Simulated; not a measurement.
# ZrN (doublet): PBE, r2SCAN, PBE0, B3LYP, r2SCANh, wB97M-V, B2PLYP, RPA-PBE over vertical spin and charge gaps, def2-SVP

Aim: run ZrN (doublet) with these functionals over vertical spin and charge gaps, and hold them against the top wave-function level at the same points.

Method: def2-SVP, all electrons in the functionals, frozen cores in the correlation of double hybrids and RPA; program: unnamed code, Gaussian basis.

To be run: PBE, r2SCAN, PBE0, B3LYP, r2SCANh, wB97M-V, B2PLYP, RPA-PBE, at charge 0, doublet; charge 0, quartet; charge 1, singlet; charge 1, triplet (not every functional at every point).

11 further runs of the same task are left out: 8 for a known fault of the program, 3 set aside as unsound or not needed.

### 1 The system

The geometry is a PBE0/def2-TZVP stationary point (not a proven minimum). No spin-orbit coupling is included. Elements past krypton take def2 core potentials.

2 atoms, charge 0, spin multiplicity 2.

Atoms are counted from 1 here; the program's logs count them from 0.

Bond lengths: Zr1–N2 1.684 Å.

As a file:

```xyz
2
charge 0, multiplicity 2
Zr    0.0000    0.0000    0.0000
N     0.0000    0.0000    1.6838
```

No dispersion term is added; wB97M-V holds VV10 nonlocal correlation. B3LYP takes the VWN-RPA correlation.

The geometry shown and the zero of energy belong to the point charge 0, doublet. The yardstick, RCCSDTQ, and other wave-function levels (R restricted, U unrestricted, valence and pair active spaces) come from earlier runs.

### 2 PBE, charge 0, doublet

in.yaml

```yaml
crystal:
  periodic: [false, false, false]
  atoms:
    - {symbol: Zr, position_ang: [0.000000, 0.000000, 0.000000]}
    - {symbol: N, position_ang: [0.000000, 0.000000, 1.683832]}
basis:
  gaussian: {orbitals: def2-SVP}
magnetization: {spin_polarized: true, initial_magnetization: 1}
hamiltonian: {xc: {name: PBE}}
output: {orbitals: {seedname: orbitals}}
```

The run is started by

```console
> dft run in.yaml --threads 1 --pin off --events-out ev --progress --plain --max-ram 2816MiB --backend cpu
```

The log of the run, cut to the lines that bear on the results:

```text
Functional definition: PBE
  name "PBE"
  cite "Perdew, Burke & Ernzerhof, Phys. Rev. Lett. 77, 3865 (1996) doi:10.1103/PhysRevLett.77.3865"
  parent pbe
[...]
450 factors; their error is unknown
[...]
mean field -2764.86626848 eV, -101.6069612731 hartree, gradient 9.1e-6 eV, S^2 0.754464; 7 other end points of the search recorded, 0 dependent functions left out
reference -2764.86630266 eV, -101.6069625292 hartree; 10, 9 occupied and 35, 36 virtual orbitals, 450 factors
Total energy: -2764.86630266 eV, -101.6069625292 hartree
```

Wall time 4.9 s (1 thread of AMD EPYC 7R13, shared host).

From the report: ⟨S²⟩ of the determinant 0.754 (pure doublet: 0.75).

### 3 PBE, charge 0, quartet

Changes to in.yaml since step 2:

```diff
@@ -7,3 +7,3 @@
   gaussian: {orbitals: def2-SVP}
-magnetization: {spin_polarized: true, initial_magnetization: 1}
+magnetization: {spin_polarized: true, initial_magnetization: 3}
 hamiltonian: {xc: {name: PBE}}
```

The command is unchanged.

The log of the run, cut to the lines that bear on the results:

```text
Functional definition: PBE
  name "PBE"
  cite "Perdew, Burke & Ernzerhof, Phys. Rev. Lett. 77, 3865 (1996) doi:10.1103/PhysRevLett.77.3865"
  parent pbe
[...]
450 factors; their error is unknown
[...]
mean field -2762.83499974 eV, -101.5323135237 hartree, gradient 3.5e-5 eV, S^2 3.752825; 14 other end points of the search recorded, 0 dependent functions left out
reference -2762.83504505 eV, -101.5323151888 hartree; 11, 8 occupied and 34, 37 virtual orbitals, 450 factors
Total energy: -2762.83504505 eV, -101.5323151888 hartree
```

Run time: 8.5 s. Hardware: 1 thread of AMD EPYC 7R13, shared host.

From the report: ⟨S²⟩ of the determinant 3.753 (pure quartet: 3.75).

From charge 0, doublet: +46.8 kcal/mol.

### 4 PBE, charge 1, singlet

Changes to in.yaml since step 3:

```diff
@@ -7,3 +7,4 @@
   gaussian: {orbitals: def2-SVP}
-magnetization: {spin_polarized: true, initial_magnetization: 3}
+total_charge: 1
+magnetization: {spin_polarized: true, initial_magnetization: 0}
 hamiltonian: {xc: {name: PBE}}
```

The command is unchanged.

The log of the run, cut to the lines that bear on the results:

```text
Functional definition: PBE
  name "PBE"
  cite "Perdew, Burke & Ernzerhof, Phys. Rev. Lett. 77, 3865 (1996) doi:10.1103/PhysRevLett.77.3865"
  parent pbe
[...]
450 factors; their error is unknown
[...]
mean field -2758.16743366 eV, -101.3607836338 hartree, gradient 2.8e-6 eV, S^2 0.000000; 0 other end points of the search recorded, 0 dependent functions left out
reference -2758.16749238 eV, -101.3607857920 hartree; 9, 9 occupied and 36, 36 virtual orbitals, 450 factors
Total energy: -2758.16749238 eV, -101.3607857920 hartree
```

Wall time 0.94 s (1 thread of AMD EPYC 7R13, shared host).

From the report: ⟨S²⟩ of the determinant 0.000 (pure singlet: 0.00).

From charge 0, doublet: +154.5 kcal/mol.

### 5 PBE, charge 1, triplet

Changes to in.yaml since step 4:

```diff
@@ -8,3 +8,3 @@
 total_charge: 1
-magnetization: {spin_polarized: true, initial_magnetization: 0}
+magnetization: {spin_polarized: true, initial_magnetization: 2}
 hamiltonian: {xc: {name: PBE}}
```

Launched as before.

The log of the run, cut to the lines that bear on the results:

```text
Functional definition: PBE
  name "PBE"
  cite "Perdew, Burke & Ernzerhof, Phys. Rev. Lett. 77, 3865 (1996) doi:10.1103/PhysRevLett.77.3865"
  parent pbe
[...]
450 factors; their error is unknown
[...]
mean field -2756.20500159 eV, -101.2886655857 hartree, gradient 2.7e-6 eV, S^2 2.002355; 12 other end points of the search recorded, 0 dependent functions left out
reference -2756.20506718 eV, -101.2886679959 hartree; 10, 8 occupied and 35, 37 virtual orbitals, 450 factors
Total energy: -2756.20506718 eV, -101.2886679959 hartree
```

Wall time 7.5 s (1 thread of AMD EPYC 7R13, shared host).

From the report: ⟨S²⟩ of the determinant 2.002 (pure triplet: 2.00).

From charge 0, doublet: +199.7 kcal/mol.

### 6 r2SCAN, charge 0, doublet

in.yaml

```yaml
crystal:
  periodic: [false, false, false]
  atoms:
    - {symbol: Zr, position_ang: [0.000000, 0.000000, 0.000000]}
    - {symbol: N, position_ang: [0.000000, 0.000000, 1.683832]}
basis:
  gaussian: {orbitals: def2-SVP}
magnetization: {spin_polarized: true, initial_magnetization: 1}
hamiltonian: {xc: {name: r2SCAN}}
```

The command is unchanged.

The log of the run, cut to the lines that bear on the results:

```text
Functional definition: r2SCAN
  name "r2SCAN"
  cite "Furness, Kaplan, Ning, Perdew & Sun, J. Phys. Chem. Lett. 11, 8208 (2020) doi:10.1021/acs.jpclett.0c02405"
  cite "Furness, Kaplan, Ning, Perdew & Sun, J. Phys. Chem. Lett. 11, 9248 (2020) doi:10.1021/acs.jpclett.0c03077"
  parent r2scan
[...]
450 factors; their error is unknown
[...]
mean field -2765.60900936 eV, -101.6342564969 hartree, gradient 8.5e-6 eV, S^2 0.758552; 5 other end points of the search recorded, 0 dependent functions left out
reference -2765.60904734 eV, -101.6342578926 hartree; 10, 9 occupied and 35, 36 virtual orbitals, 450 factors
Total energy: -2765.60904734 eV, -101.6342578926 hartree
```

It took 9.5 s on 1 thread of AMD EPYC 7R13, shared host.

From the report: ⟨S²⟩ of the determinant 0.759 (pure doublet: 0.75).

### 7 r2SCAN, charge 0, quartet

Changes to in.yaml since step 6:

```diff
@@ -7,3 +7,3 @@
   gaussian: {orbitals: def2-SVP}
-magnetization: {spin_polarized: true, initial_magnetization: 1}
+magnetization: {spin_polarized: true, initial_magnetization: 3}
 hamiltonian: {xc: {name: r2SCAN}}
```

Same command.

The log of the run, cut to the lines that bear on the results:

```text
Functional definition: r2SCAN
  name "r2SCAN"
  cite "Furness, Kaplan, Ning, Perdew & Sun, J. Phys. Chem. Lett. 11, 8208 (2020) doi:10.1021/acs.jpclett.0c02405"
  cite "Furness, Kaplan, Ning, Perdew & Sun, J. Phys. Chem. Lett. 11, 9248 (2020) doi:10.1021/acs.jpclett.0c03077"
  parent r2scan
[...]
450 factors; their error is unknown
[...]
mean field -2763.99088007 eV, -101.5747913424 hartree, gradient 7.5e-6 eV, S^2 3.755947; 7 other end points of the search recorded, 0 dependent functions left out
reference -2763.99091565 eV, -101.5747926497 hartree; 11, 8 occupied and 34, 37 virtual orbitals, 450 factors
Total energy: -2763.99091565 eV, -101.5747926497 hartree
```

Run time: 10 s. Hardware: 1 thread of AMD EPYC 7R13, shared host.

From the report: ⟨S²⟩ of the determinant 3.756 (pure quartet: 3.75).

From charge 0, doublet: +37.3 kcal/mol.

### 8 r2SCAN, charge 1, singlet

Changes to in.yaml since step 7:

```diff
@@ -7,3 +7,4 @@
   gaussian: {orbitals: def2-SVP}
-magnetization: {spin_polarized: true, initial_magnetization: 3}
+total_charge: 1
+magnetization: {spin_polarized: true, initial_magnetization: 0}
 hamiltonian: {xc: {name: r2SCAN}}
```

Launched as before.

The log of the run, cut to the lines that bear on the results:

```text
Functional definition: r2SCAN
  name "r2SCAN"
  cite "Furness, Kaplan, Ning, Perdew & Sun, J. Phys. Chem. Lett. 11, 8208 (2020) doi:10.1021/acs.jpclett.0c02405"
  cite "Furness, Kaplan, Ning, Perdew & Sun, J. Phys. Chem. Lett. 11, 9248 (2020) doi:10.1021/acs.jpclett.0c03077"
  parent r2scan
[...]
450 factors; their error is unknown
[...]
mean field -2758.98503643 eV, -101.3908299817 hartree, gradient 1.4e-5 eV, S^2 0.000000; 0 other end points of the search recorded, 0 dependent functions left out
reference -2758.98507683 eV, -101.3908314663 hartree; 9, 9 occupied and 36, 36 virtual orbitals, 450 factors
Total energy: -2758.98507683 eV, -101.3908314663 hartree
```

Wall time 2.4 s (1 thread of AMD EPYC 7R13, shared host).

From the report: ⟨S²⟩ of the determinant 0.000 (pure singlet: 0.00).

From charge 0, doublet: +152.8 kcal/mol.

### 9 r2SCAN, charge 1, triplet

Changes to in.yaml since step 8:

```diff
@@ -8,3 +8,3 @@
 total_charge: 1
-magnetization: {spin_polarized: true, initial_magnetization: 0}
+magnetization: {spin_polarized: true, initial_magnetization: 2}
 hamiltonian: {xc: {name: r2SCAN}}
```

The command is unchanged.

The log of the run, cut to the lines that bear on the results:

```text
Functional definition: r2SCAN
  name "r2SCAN"
  cite "Furness, Kaplan, Ning, Perdew & Sun, J. Phys. Chem. Lett. 11, 8208 (2020) doi:10.1021/acs.jpclett.0c02405"
  cite "Furness, Kaplan, Ning, Perdew & Sun, J. Phys. Chem. Lett. 11, 9248 (2020) doi:10.1021/acs.jpclett.0c03077"
  parent r2scan
[...]
450 factors; their error is unknown
[...]
mean field -2757.35467909 eV, -101.3309154546 hartree, gradient 1.4e-5 eV, S^2 2.005180; 8 other end points of the search recorded, 0 dependent functions left out
reference -2757.35471217 eV, -101.3309166702 hartree; 10, 8 occupied and 35, 37 virtual orbitals, 450 factors
Total energy: -2757.35471217 eV, -101.3309166702 hartree
```

Wall time 9.5 s (1 thread of AMD EPYC 7R13, shared host).

From the report: ⟨S²⟩ of the determinant 2.005 (pure triplet: 2.00).

From charge 0, doublet: +190.3 kcal/mol.

### 10 PBE0, charge 0, doublet

in.yaml

```yaml
crystal:
  periodic: [false, false, false]
  atoms:
    - {symbol: Zr, position_ang: [0.000000, 0.000000, 0.000000]}
    - {symbol: N, position_ang: [0.000000, 0.000000, 1.683832]}
basis:
  gaussian: {orbitals: def2-SVP}
magnetization: {spin_polarized: true, initial_magnetization: 1}
hamiltonian: {xc: {name: PBE0}}
output: {orbitals: {seedname: orbitals}}
```

Launched as before.

The log of the run, cut to the lines that bear on the results:

```text
Functional definition: PBE0
  name "PBE0"
  cite "Adamo & Barone, J. Chem. Phys. 110, 6158 (1999) doi:10.1063/1.478522"
  cite "Perdew, Burke & Ernzerhof, Phys. Rev. Lett. 77, 3865 (1996) doi:10.1103/PhysRevLett.77.3865"
  parent pbe
[...]
470 factors; integrals over basis functions are off by at most 9.8e-4 eV
[...]
mean field -2763.83674529 eV, -101.5691269935 hartree, gradient 1.2e-5 eV, S^2 0.755303; 1 other end points of the search recorded, 0 dependent functions left out
reference -2763.83677144 eV, -101.5691279547 hartree; 10, 9 occupied and 35, 36 virtual orbitals, 470 factors
Total energy: -2763.83677144 eV, -101.5691279547 hartree
```

It took 2.4 s on 1 thread of AMD EPYC 7R13, shared host.

From the report: ⟨S²⟩ of the determinant 0.755 (pure doublet: 0.75).

### 11 PBE0, charge 0, quartet

Changes to in.yaml since step 10:

```diff
@@ -7,3 +7,3 @@
   gaussian: {orbitals: def2-SVP}
-magnetization: {spin_polarized: true, initial_magnetization: 1}
+magnetization: {spin_polarized: true, initial_magnetization: 3}
 hamiltonian: {xc: {name: PBE0}}
```

Launched as before.

The log of the run, cut to the lines that bear on the results:

```text
Functional definition: PBE0
  name "PBE0"
  cite "Adamo & Barone, J. Chem. Phys. 110, 6158 (1999) doi:10.1063/1.478522"
  cite "Perdew, Burke & Ernzerhof, Phys. Rev. Lett. 77, 3865 (1996) doi:10.1103/PhysRevLett.77.3865"
  parent pbe
[...]
470 factors; integrals over basis functions are off by at most 9.8e-4 eV
[...]
mean field -2762.06213758 eV, -101.5039113632 hartree, gradient 1.4e-5 eV, S^2 3.754093; 2 other end points of the search recorded, 0 dependent functions left out
reference -2762.06217252 eV, -101.5039126471 hartree; 11, 8 occupied and 34, 37 virtual orbitals, 470 factors
Total energy: -2762.06217252 eV, -101.5039126471 hartree
```

Wall time 2.2 s (1 thread of AMD EPYC 7R13, shared host).

From the report: ⟨S²⟩ of the determinant 3.754 (pure quartet: 3.75).

From charge 0, doublet: +40.9 kcal/mol.

### 12 PBE0, charge 1, singlet

Changes to in.yaml since step 11:

```diff
@@ -7,3 +7,4 @@
   gaussian: {orbitals: def2-SVP}
-magnetization: {spin_polarized: true, initial_magnetization: 3}
+total_charge: 1
+magnetization: {spin_polarized: true, initial_magnetization: 0}
 hamiltonian: {xc: {name: PBE0}}
```

The command is unchanged.

The log of the run, cut to the lines that bear on the results:

```text
Functional definition: PBE0
  name "PBE0"
  cite "Adamo & Barone, J. Chem. Phys. 110, 6158 (1999) doi:10.1063/1.478522"
  cite "Perdew, Burke & Ernzerhof, Phys. Rev. Lett. 77, 3865 (1996) doi:10.1103/PhysRevLett.77.3865"
  parent pbe
[...]
470 factors; integrals over basis functions are off by at most 9.8e-4 eV
[...]
mean field -2757.20538529 eV, -101.3254290085 hartree, gradient 2.7e-5 eV, S^2 0.000000; 0 other end points of the search recorded, 0 dependent functions left out
reference -2757.20543058 eV, -101.3254306728 hartree; 9, 9 occupied and 36, 36 virtual orbitals, 470 factors
Total energy: -2757.20543058 eV, -101.3254306728 hartree
```

It took 1.2 s on 1 thread of AMD EPYC 7R13, shared host.

From the report: ⟨S²⟩ of the determinant 0.000 (pure singlet: 0.00).

From charge 0, doublet: +152.9 kcal/mol.

### 13 PBE0, charge 1, triplet

Changes to in.yaml since step 12:

```diff
@@ -8,3 +8,3 @@
 total_charge: 1
-magnetization: {spin_polarized: true, initial_magnetization: 0}
+magnetization: {spin_polarized: true, initial_magnetization: 2}
 hamiltonian: {xc: {name: PBE0}}
```

Same command.

The log of the run, cut to the lines that bear on the results:

```text
Functional definition: PBE0
  name "PBE0"
  cite "Adamo & Barone, J. Chem. Phys. 110, 6158 (1999) doi:10.1063/1.478522"
  cite "Perdew, Burke & Ernzerhof, Phys. Rev. Lett. 77, 3865 (1996) doi:10.1103/PhysRevLett.77.3865"
  parent pbe
[...]
470 factors; integrals over basis functions are off by at most 9.8e-4 eV
[...]
mean field -2755.51942404 eV, -101.2634710754 hartree, gradient 1.1e-5 eV, S^2 2.004157; 2 other end points of the search recorded, 0 dependent functions left out
reference -2755.51947177 eV, -101.2634728295 hartree; 10, 8 occupied and 35, 37 virtual orbitals, 470 factors
Total energy: -2755.51947177 eV, -101.2634728295 hartree
```

Wall time 2.7 s (1 thread of AMD EPYC 7R13, shared host).

From the report: ⟨S²⟩ of the determinant 2.004 (pure triplet: 2.00).

From charge 0, doublet: +191.8 kcal/mol.

### 14 B3LYP, charge 0, doublet

in.yaml

```yaml
crystal:
  periodic: [false, false, false]
  atoms:
    - {symbol: Zr, position_ang: [0.000000, 0.000000, 0.000000]}
    - {symbol: N, position_ang: [0.000000, 0.000000, 1.683832]}
basis:
  gaussian: {orbitals: def2-SVP}
magnetization: {spin_polarized: true, initial_magnetization: 1}
hamiltonian: {xc: {name: B3LYP}}
```

Launched as before.

The log of the run, cut to the lines that bear on the results:

```text
Functional definition: B3LYP
  name "B3LYP"
  cite "Stephens, Devlin, Chabalowski & Frisch, J. Phys. Chem. 98, 11623 (1994) doi:10.1021/j100096a001"
  cite "Becke, Phys. Rev. A 38, 3098 (1988) doi:10.1103/PhysRevA.38.3098"
  cite "Lee, Yang & Parr, Phys. Rev. B 37, 785 (1988) doi:10.1103/PhysRevB.37.785"
  cite "Vosko, Wilk & Nusair, Can. J. Phys. 58, 1200 (1980) doi:10.1139/p80-159"
[...]
470 factors; integrals over basis functions are off by at most 9.8e-4 eV
[...]
mean field -2766.36083985 eV, -101.6618857579 hartree, gradient 2.9e-5 eV, S^2 0.751947; 1 other end points of the search recorded, 0 dependent functions left out
reference -2766.36100902 eV, -101.6618919745 hartree; 10, 9 occupied and 35, 36 virtual orbitals, 470 factors
Total energy: -2766.36100902 eV, -101.6618919745 hartree
```

It took 2 s on 1 thread of AMD EPYC 7R13, shared host.

From the report: ⟨S²⟩ of the determinant 0.752 (pure doublet: 0.75).

### 15 B3LYP, charge 0, quartet

Changes to in.yaml since step 14:

```diff
@@ -7,3 +7,3 @@
   gaussian: {orbitals: def2-SVP}
-magnetization: {spin_polarized: true, initial_magnetization: 1}
+magnetization: {spin_polarized: true, initial_magnetization: 3}
 hamiltonian: {xc: {name: B3LYP}}
```

The command is unchanged.

The log of the run, cut to the lines that bear on the results:

```text
Functional definition: B3LYP
  name "B3LYP"
  cite "Stephens, Devlin, Chabalowski & Frisch, J. Phys. Chem. 98, 11623 (1994) doi:10.1021/j100096a001"
  cite "Becke, Phys. Rev. A 38, 3098 (1988) doi:10.1103/PhysRevA.38.3098"
  cite "Lee, Yang & Parr, Phys. Rev. B 37, 785 (1988) doi:10.1103/PhysRevB.37.785"
  cite "Vosko, Wilk & Nusair, Can. J. Phys. 58, 1200 (1980) doi:10.1139/p80-159"
[...]
470 factors; integrals over basis functions are off by at most 9.8e-4 eV
[...]
mean field -2764.45623644 eV, -101.5918928734 hartree, gradient 1.0e-5 eV, S^2 3.752861; 1 other end points of the search recorded, 0 dependent functions left out
reference -2764.45642635 eV, -101.5918998524 hartree; 11, 8 occupied and 34, 37 virtual orbitals, 470 factors
Total energy: -2764.45642635 eV, -101.5918998524 hartree
```

Run time: 2.4 s. Hardware: 1 thread of AMD EPYC 7R13, shared host.

From the report: ⟨S²⟩ of the determinant 3.753 (pure quartet: 3.75).

From charge 0, doublet: +43.9 kcal/mol.

### 16 B3LYP, charge 1, singlet

Changes to in.yaml since step 15:

```diff
@@ -7,3 +7,4 @@
   gaussian: {orbitals: def2-SVP}
-magnetization: {spin_polarized: true, initial_magnetization: 3}
+total_charge: 1
+magnetization: {spin_polarized: true, initial_magnetization: 0}
 hamiltonian: {xc: {name: B3LYP}}
```

Same command.

The log of the run, cut to the lines that bear on the results:

```text
Functional definition: B3LYP
  name "B3LYP"
  cite "Stephens, Devlin, Chabalowski & Frisch, J. Phys. Chem. 98, 11623 (1994) doi:10.1021/j100096a001"
  cite "Becke, Phys. Rev. A 38, 3098 (1988) doi:10.1103/PhysRevA.38.3098"
  cite "Lee, Yang & Parr, Phys. Rev. B 37, 785 (1988) doi:10.1103/PhysRevB.37.785"
  cite "Vosko, Wilk & Nusair, Can. J. Phys. 58, 1200 (1980) doi:10.1139/p80-159"
[...]
470 factors; integrals over basis functions are off by at most 9.8e-4 eV
[...]
mean field -2759.58164605 eV, -101.4127549808 hartree, gradient 6.1e-5 eV, S^2 0.000000; 0 other end points of the search recorded, 0 dependent functions left out
reference -2759.58188325 eV, -101.4127636978 hartree; 9, 9 occupied and 36, 36 virtual orbitals, 470 factors
Total energy: -2759.58188325 eV, -101.4127636978 hartree
```

It took 1.3 s on 1 thread of AMD EPYC 7R13, shared host.

From the report: ⟨S²⟩ of the determinant 0.000 (pure singlet: 0.00).

From charge 0, doublet: +156.3 kcal/mol.

### 17 B3LYP, charge 1, triplet

Changes to in.yaml since step 16:

```diff
@@ -8,3 +8,3 @@
 total_charge: 1
-magnetization: {spin_polarized: true, initial_magnetization: 0}
+magnetization: {spin_polarized: true, initial_magnetization: 2}
 hamiltonian: {xc: {name: B3LYP}}
```

Same command.

The log of the run, cut to the lines that bear on the results:

```text
Functional definition: B3LYP
  name "B3LYP"
  cite "Stephens, Devlin, Chabalowski & Frisch, J. Phys. Chem. 98, 11623 (1994) doi:10.1021/j100096a001"
  cite "Becke, Phys. Rev. A 38, 3098 (1988) doi:10.1103/PhysRevA.38.3098"
  cite "Lee, Yang & Parr, Phys. Rev. B 37, 785 (1988) doi:10.1103/PhysRevB.37.785"
  cite "Vosko, Wilk & Nusair, Can. J. Phys. 58, 1200 (1980) doi:10.1139/p80-159"
[...]
470 factors; integrals over basis functions are off by at most 9.8e-4 eV
[...]
mean field -2757.83612769 eV, -101.3486083640 hartree, gradient 2.4e-6 eV, S^2 2.003652; 3 other end points of the search recorded, 0 dependent functions left out
reference -2757.83636668 eV, -101.3486171470 hartree; 10, 8 occupied and 35, 37 virtual orbitals, 470 factors
Total energy: -2757.83636668 eV, -101.3486171470 hartree
```

It took 4.6 s on 1 thread of AMD EPYC 7R13, shared host.

From the report: ⟨S²⟩ of the determinant 2.004 (pure triplet: 2.00).

From charge 0, doublet: +196.6 kcal/mol.

### 18 r2SCANh, charge 0, doublet

in.yaml

```yaml
crystal:
  periodic: [false, false, false]
  atoms:
    - {symbol: Zr, position_ang: [0.000000, 0.000000, 0.000000]}
    - {symbol: N, position_ang: [0.000000, 0.000000, 1.683832]}
basis:
  gaussian: {orbitals: def2-SVP}
magnetization: {spin_polarized: true, initial_magnetization: 1}
hamiltonian: {xc: {name: r2SCANh}}
```

Launched as before.

The log of the run, cut to the lines that bear on the results:

```text
Functional definition: r2SCANh
  name "r2SCANh"
  cite "Bursch, Neugebauer, Ehlert & Grimme, J. Chem. Phys. 156, 134105 (2022) doi:10.1063/5.0086040"
  cite "Furness, Kaplan, Ning, Perdew & Sun, J. Phys. Chem. Lett. 11, 8208 (2020) doi:10.1021/acs.jpclett.0c02405"
  cite "Furness, Kaplan, Ning, Perdew & Sun, J. Phys. Chem. Lett. 11, 9248 (2020) doi:10.1021/acs.jpclett.0c03077"
  parent r2scan
[...]
450 factors; their error is unknown
[...]
mean field -2765.03725004 eV, -101.6132447293 hartree, gradient 9.9e-6 eV, S^2 0.758397; 5 other end points of the search recorded, 0 dependent functions left out
reference -2765.03728444 eV, -101.6132459935 hartree; 10, 9 occupied and 35, 36 virtual orbitals, 450 factors
Total energy: -2765.03728444 eV, -101.6132459935 hartree
```

Wall time 9.5 s (1 thread of AMD EPYC 7R13, shared host).

From the report: ⟨S²⟩ of the determinant 0.758 (pure doublet: 0.75).

(Part 1 of 2 ends here.)
